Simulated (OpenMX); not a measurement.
## MoPd: equation of state with PBE

The system is MoPd.

```
Pd Mo
1.0
     1.38767    0.80117    4.64477
    -1.38767    0.80117    4.64477
     0.00000   -1.60234    4.64477
Pd Mo
1 1
Direct
  0.50000 0.50000 0.50000
  0.00000 0.00000 0.00000
```

The cell comes from a database or a generator and needn't be the stable form of this composition.

| Property | Result |
| --- | --- |
| Program | OpenMX 3.8.5 |
| Task | equation of state |
| Functional | PBE |
| Potentials or basis | OpenMX 2013 PBE set, Pd7.0-s3p2d2, Mo7.0-s3p2d2, fixed grid of 28 × 28 × 28 points |
| k mesh | 11 × 11 × 11 |
| Occupations | fermi-dirac, width 0.05 eV |
| Spin | no spin polarisation |

```json
{
  "Equilibrium volume": "15.89 Å³/atom",
  "Bulk modulus at fixed shape and positions": "211 GPa",
  "Pressure derivative of the bulk modulus": "5.0"
}
```

Energy against volume, from the lowest point:
```csv
volume (Å³/atom),energy (meV/atom)
14.562,86.24
14.872,48.34
15.182,22.24
15.492,6.55
15.801,0.00
16.111,1.71
16.421,10.79
```

Caveat: volumes in these bases differ from converged ones by about 1 %, for some elements by several; the cell was scaled at fixed shape and fractional positions, which overstates the stiffness of a crystal with free parameters, most of all of layers and chains; the basis of atomic orbitals isn't converged, which shifts pressures, moduli and gaps.
